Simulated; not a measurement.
# Rh: a strain scan and further scans

Aim: for Rh, see how energy and stress answer to the strain pattern (0, 0, 0, 1, 0, 0) and strain the cell in the xy plane and along z independently.

Method: DFT PBE, scalar-relativistic, plane waves, PAW.

1 further run of the same task is left out (it didn't finish).

**1. The structure to begin with**

It takes space group Fm-3m (No. 225, cubic). The conventional cell has a = 3.803 Å, b = 3.803 Å, c = 3.803 Å, α = 90.00°, β = 90.00°, γ = 90.00°. Around Rh (site symmetry m-3m) lie 12 Rh at 2.69 Å.

As a file:

```xyz
1
Lattice="0.0000 1.9016 1.9016 1.9016 0.0000 1.9016 1.9016 1.9016 0.0000" Properties=species:S:1:pos:R:3 pbc="T T T"
Rh    0.0000    0.0000    0.0000
```

No relaxation comes first: the listed cell is the starting point.

**2. The undisturbed cell**

Contents of input.yaml:

```yaml
crystal:
  lattice:
    - [0.0, 1.90155, 1.90155]
    - [1.90155, 0.0, 1.90155]
    - [1.90155, 1.90155, 0.0]
  atoms:
    - { symbol: Rh, position: [0.0, 0.0, 0.0] }
basis:
  ecutwfc: 420
kpoints:
  mp_grid: { grid: [22, 22, 22] }
hamiltonian:
  xc: pbe
scf:
  occupations: { method: gaussian, width: 0.15 }
output:
  forces: true
  stress: true
  eigenvalues: true
```

The log of the run, shortened:

```text
Warning: RAYON_NUM_THREADS=1 ignored (pool sized by the plan → 1); use --threads N
[...]
Pseudopotentials: kind: paw
Pseudopotential: Rh, paw, valence charge 17, recommended cutoff 420 eV (normal), Rh.paw
Functional definition: PBE
[...]
Crystal: 1 atoms, lattice volume = 13.752 Å³
Basis set: ecut = 420 eV, 283 PW (Γ), exchange–correlation on 36×36×36 points (8 copies of the dense FFT grid, shifted against one another)
Bands: 13, of which v1, the nominal top of the filled ones, is band 9 counted from 1 (8 counted from 0)
Symmetry: 48 space group operations
Space group: Fm-3m (ITA 225), of the structure as read, at distance tolerance 2.4e-5 Å
k-points: 328 of 10648
[...]
SCF iter   1: F=—  HF=-6402.891303 eV  |F-HF|=—  |Δ(HF+E_count)|=         —  Δρ=2.84e-3  dr2=3.41e-4  ethr=1.77e-3  ⟨swp⟩=4.8  Hψ=23205  notcnv=0
[...]
SCF iter   6: F=-6402.891480 eV  HF=-6402.891480 eV  |F-HF|=1.46e-10  |Δ(HF+E_count)|=   1.47e-9  Δρ=2.04e-6  dr2=2.65e-10  ethr=3.25e-11  ⟨swp⟩=1.4  Hψ=13019  notcnv=0
[...]
SCF converged after 6 iterations
Free energy (F): -6402.891480 eV
[...]
E sigma→0 (E₀):  -6402.883941 eV
Entropy (-TS):   -0.015079 eV (-15.079 meV/atom)
Fermi energy:    22.382962 eV
[...]
--- Forces (eV/Å), atoms counted from 1 ---
  atom   1  Rh     0.00000000     0.00000000     0.00000000
[...]
--- Stress (GPa, compression-positive) ---
        5.823669      -0.000000       0.000000
       -0.000000       5.823669       0.000000
        0.000000       0.000000       5.823669
  P = ⅓ Tr σ = 5.8237 GPa (58.237 kbar)
--- Band table (eV; the first three rows and the last of 328) ---
  k-point 0: bands = ["-56.4928", "-23.9613", "-23.9613", "-23.9613", "14.4246", "19.3069", "19.3069", "19.3069", "21.3924", "21.3924", "38.1891", "43.5219", "43.5219"]
[...]
```

Wall time 4.6 s (1 thread of an x86-64 CPU, shared host); peak memory 0.39 GiB.

The reference gives a free energy of -6402.8915 eV, pressure 5.82 GPa, largest force 0.000 eV/Å and gap on the mesh none (metal).

**3. Next: a strain scan**

The cell is strained by ε times the Voigt pattern (0, 0, 0, 1, 0, 0) (xx, yy, zz, yz, xz, xy; engineering shear), with fractional coordinates fixed (clamped ions). The stress on the pattern is the sum of the stress components weighted by it, tension positive.

**4. At ε = -0.0200**

input.yaml, as its differences from that of step 2:

```diff
@@ -2,5 +2,5 @@
   lattice:
-    - [0.0, 1.90155, 1.90155]
-    - [1.90155, 0.0, 1.90155]
-    - [1.90155, 1.90155, 0.0]
+    - [0.0, 1.8825345, 1.8825345]
+    - [1.90155, -0.0190155, 1.90155]
+    - [1.90155, 1.90155, -0.0190155]
   atoms:
```

The log of the run, shortened:

```text
Warning: RAYON_NUM_THREADS=1 ignored (pool sized by the plan → 1); use --threads N
[...]
[... 3 set-up lines as earlier in the session ...]
[...]
Crystal: 1 atoms, lattice volume = 13.750 Å³
Basis set: ecut = 420 eV, 279 PW (Γ), exchange–correlation on 36×36×36 points (8 copies of the dense FFT grid, shifted against one another)
Bands: 13, of which v1, the nominal top of the filled ones, is band 9 counted from 1 (8 counted from 0)
Symmetry: 8 space group operations
Space group: Immm (ITA 71), of the structure as read, at distance tolerance 2.4e-5 Å
k-points: 1530 of 10648
[...]
SCF iter   1: F=—  HF=-6402.887725 eV  |F-HF|=—  |Δ(HF+E_count)|=         —  Δρ=3.15e-3  dr2=3.86e-4  ethr=1.77e-3  ⟨swp⟩=4.7  Hψ=108341  notcnv=0
[...]
SCF iter   6: F=-6402.887928 eV  HF=-6402.887928 eV  |F-HF|=6.46e-11  |Δ(HF+E_count)|=  7.05e-10  Δρ=1.52e-6  dr2=1.15e-10  ethr=9.03e-11  ⟨swp⟩=1.5  Hψ=61408  notcnv=0
[...]
SCF converged after 6 iterations
Free energy (F): -6402.887928 eV
[...]
E sigma→0 (E₀):  -6402.880346 eV
Entropy (-TS):   -0.015164 eV (-15.164 meV/atom)
Fermi energy:    22.385360 eV
[...]
--- Forces (eV/Å), atoms counted from 1 ---
  atom   1  Rh    -0.00000000     0.00000000     0.00000000
[...]
--- Stress (GPa, compression-positive) ---
        5.823034       0.000000       0.000000
        0.000000       6.043874       4.074309
        0.000000       4.074309       6.043874
  P = ⅓ Tr σ = 5.9703 GPa (59.703 kbar)
--- Band table (eV; the first three rows and the last of 1530) ---
  k-point 0: bands = ["-56.4899", "-23.9616", "-23.9580", "-23.9537", "14.4272", "19.1890", "19.2974", "19.4333", "21.3990", "21.4020", "38.1877", "43.2225", "43.5308"]
[...]
```

Wall time 22 s (1 thread of an x86-64 CPU, shared host); peak memory 0.59 GiB.

**5. Point ε = 0.0150**

input.yaml, as its differences from that of step 4:

```diff
@@ -2,5 +2,5 @@
   lattice:
-    - [0.0, 1.8825345, 1.8825345]
-    - [1.90155, -0.0190155, 1.90155]
-    - [1.90155, 1.90155, -0.0190155]
+    - [0.0, 1.915811625, 1.915811625]
+    - [1.90155, 0.014261625, 1.90155]
+    - [1.90155, 1.90155, 0.014261625]
   atoms:
```

The log of the run, shortened:

```text
Warning: RAYON_NUM_THREADS=1 ignored (pool sized by the plan → 1); use --threads N
[...]
[... 3 set-up lines as earlier in the session ...]
[...]
Crystal: 1 atoms, lattice volume = 13.751 Å³
Basis set: ecut = 420 eV, 283 PW (Γ), exchange–correlation on 40×36×36 points (8 copies of the dense FFT grid, shifted against one another)
Bands: 13, of which v1, the nominal top of the filled ones, is band 9 counted from 1 (8 counted from 0)
[... 2 set-up lines as earlier in the session ...]
k-points: 1530 of 10648
[...]
SCF iter   1: F=—  HF=-6402.889281 eV  |F-HF|=—  |Δ(HF+E_count)|=         —  Δρ=3.02e-3  dr2=3.66e-4  ethr=1.77e-3  ⟨swp⟩=4.8  Hψ=108330  notcnv=0
[...]
SCF iter   6: F=-6402.889481 eV  HF=-6402.889481 eV  |F-HF|=1.07e-10  |Δ(HF+E_count)|=  4.55e-10  Δρ=1.75e-6  dr2=1.81e-10  ethr=8.69e-11  ⟨swp⟩=1.5  Hψ=61681  notcnv=0
[...]
SCF converged after 6 iterations
Free energy (F): -6402.889481 eV
[...]
E sigma→0 (E₀):  -6402.881917 eV
Entropy (-TS):   -0.015127 eV (-15.127 meV/atom)
Fermi energy:    22.384310 eV
[...]
--- Forces (eV/Å), atoms counted from 1 ---
  atom   1  Rh    -0.00000000     0.00000000    -0.00000000
[...]
--- Stress (GPa, compression-positive) ---
        5.823516      -0.000000       0.000000
       -0.000000       5.947707      -3.056940
        0.000000      -3.056940       5.947707
  P = ⅓ Tr σ = 5.9063 GPa (59.063 kbar)
--- Band table (eV; the first three rows and the last of 1530) ---
  k-point 0: bands = ["-56.4911", "-23.9622", "-23.9594", "-23.9563", "14.4260", "19.2177", "19.3016", "19.4009", "21.3961", "21.3978", "38.1883", "43.2951", "43.5269"]
[...]
```

Wall time 26 s (1 thread of an x86-64 CPU, shared host); peak memory 0.59 GiB.

**6. At ε = -0.0100**

input.yaml, as its differences from that of step 5:

```diff
@@ -2,5 +2,5 @@
   lattice:
-    - [0.0, 1.915811625, 1.915811625]
-    - [1.90155, 0.014261625, 1.90155]
-    - [1.90155, 1.90155, 0.014261625]
+    - [0.0, 1.89204225, 1.89204225]
+    - [1.90155, -0.00950775, 1.90155]
+    - [1.90155, 1.90155, -0.00950775]
   atoms:
```

The log of the run, shortened:

```text
Warning: RAYON_NUM_THREADS=1 ignored (pool sized by the plan → 1); use --threads N
[...]
[... 3 set-up lines as earlier in the session ...]
[...]
Crystal: 1 atoms, lattice volume = 13.751 Å³
Basis set: ecut = 420 eV, 283 PW (Γ), exchange–correlation on 36×36×36 points (8 copies of the dense FFT grid, shifted against one another)
Bands: 13, of which v1, the nominal top of the filled ones, is band 9 counted from 1 (8 counted from 0)
[... 2 set-up lines as earlier in the session ...]
k-points: 1530 of 10648
[...]
SCF iter   1: F=—  HF=-6402.890375 eV  |F-HF|=—  |Δ(HF+E_count)|=         —  Δρ=2.92e-3  dr2=3.47e-4  ethr=1.77e-3  ⟨swp⟩=4.8  Hψ=108266  notcnv=0
[...]
SCF iter   6: F=-6402.890590 eV  HF=-6402.890590 eV  |F-HF|=1.18e-10  |Δ(HF+E_count)|=   1.20e-9  Δρ=1.82e-6  dr2=2.06e-10  ethr=6.67e-11  ⟨swp⟩=1.5  Hψ=60657  notcnv=0
[...]
SCF converged after 6 iterations
Free energy (F): -6402.890590 eV
[...]
E sigma→0 (E₀):  -6402.883040 eV
Entropy (-TS):   -0.015101 eV (-15.101 meV/atom)
Fermi energy:    22.383560 eV
[...]
--- Forces (eV/Å), atoms counted from 1 ---
  atom   1  Rh     0.00000000    -0.00000000     0.00000000
[...]
--- Stress (GPa, compression-positive) ---
        5.823865       0.000000       0.000000
        0.000000       5.879002       2.038468
        0.000000       2.038468       5.879002
  P = ⅓ Tr σ = 5.8606 GPa (58.606 kbar)
--- Band table (eV; the first three rows and the last of 1530) ---
  k-point 0: bands = ["-56.4921", "-23.9624", "-23.9605", "-23.9584", "14.4252", "19.2469", "19.3045", "19.3691", "21.3941", "21.3948", "38.1887", "43.3696", "43.5241"]
[...]
```

Run time: 23 s. Hardware: 1 thread of an x86-64 CPU, shared host; peak memory 0.58 GiB.

**7. The scan collected**

The scan, with free energies counted from the undisturbed cell:

| ε | ΔE (meV/atom) | stress on the pattern (GPa) | pressure (GPa) |
| --- | --- | --- | --- |
| -0.0200 | 3.6 | -4.07 | 6.0 |
| -0.0100 | 0.9 | -2.04 | 5.9 |
| 0.0000 | 0.0 | 0.00 | 5.8 |
| 0.0150 | 2.0 | 3.06 | 5.9 |

**8. The scan: biaxial against axial strain**

The cell is strained by p along both x and y and by q along z, with fractional coordinates fixed.

**9. At p = -0.030, q = -0.030**

input.yaml, as its differences from that of step 6:

```diff
@@ -2,5 +2,5 @@
   lattice:
-    - [0.0, 1.89204225, 1.89204225]
-    - [1.90155, -0.00950775, 1.90155]
-    - [1.90155, 1.90155, -0.00950775]
+    - [0.0, 1.8445035, 1.8445035]
+    - [1.8445035, 0.0, 1.8445035]
+    - [1.8445035, 1.8445035, 0.0]
   atoms:
```

The log of the run, shortened:

```text
Warning: RAYON_NUM_THREADS=1 ignored (pool sized by the plan → 1); use --threads N
[...]
[... 3 set-up lines as earlier in the session ...]
[...]
Crystal: 1 atoms, lattice volume = 12.551 Å³
Basis set: ecut = 420 eV, 259 PW (Γ), exchange–correlation on 36×36×36 points (8 copies of the dense FFT grid, shifted against one another)
Bands: 13, of which v1, the nominal top of the filled ones, is band 9 counted from 1 (8 counted from 0)
[... 1 set-up line as earlier in the session ...]
Space group: Fm-3m (ITA 225), of the structure as read, at distance tolerance 2.3e-5 Å
k-points: 328 of 10648
[...]
SCF iter   1: F=—  HF=-6402.734881 eV  |F-HF|=—  |Δ(HF+E_count)|=         —  Δρ=3.39e-3  dr2=4.82e-4  ethr=1.77e-3  ⟨swp⟩=4.9  Hψ=23220  notcnv=0
[...]
SCF iter   6: F=-6402.735251 eV  HF=-6402.735251 eV  |F-HF|=8.55e-11  |Δ(HF+E_count)|=  2.19e-10  Δρ=1.96e-6  dr2=1.98e-10  ethr=1.36e-11  ⟨swp⟩=1.8  Hψ=13351  notcnv=0
[...]
SCF converged after 6 iterations
Free energy (F): -6402.735251 eV
[...]
E sigma→0 (E₀):  -6402.728725 eV
Entropy (-TS):   -0.013052 eV (-13.052 meV/atom)
Fermi energy:    25.136809 eV
[...]
--- Forces (eV/Å), atoms counted from 1 ---
  atom   1  Rh     0.00000000     0.00000000    -0.00000000
[...]
--- Stress (GPa, compression-positive) ---
       38.721710      -0.000000      -0.000000
        0.000000      38.721710       0.000000
        0.000000       0.000000      38.721710
  P = ⅓ Tr σ = 38.7217 GPa (387.217 kbar)
--- Band table (eV; the first three rows and the last of 328) ---
  k-point 0: bands = ["-54.0421", "-21.3734", "-21.3734", "-21.3734", "16.4948", "21.5902", "21.5902", "21.5902", "23.9992", "23.9992", "40.8002", "46.6241", "46.6241"]
[...]
```

Run time: 4.1 s. Hardware: 1 thread of an x86-64 CPU, shared host; peak memory 0.38 GiB.

[end of part 1 of 2]
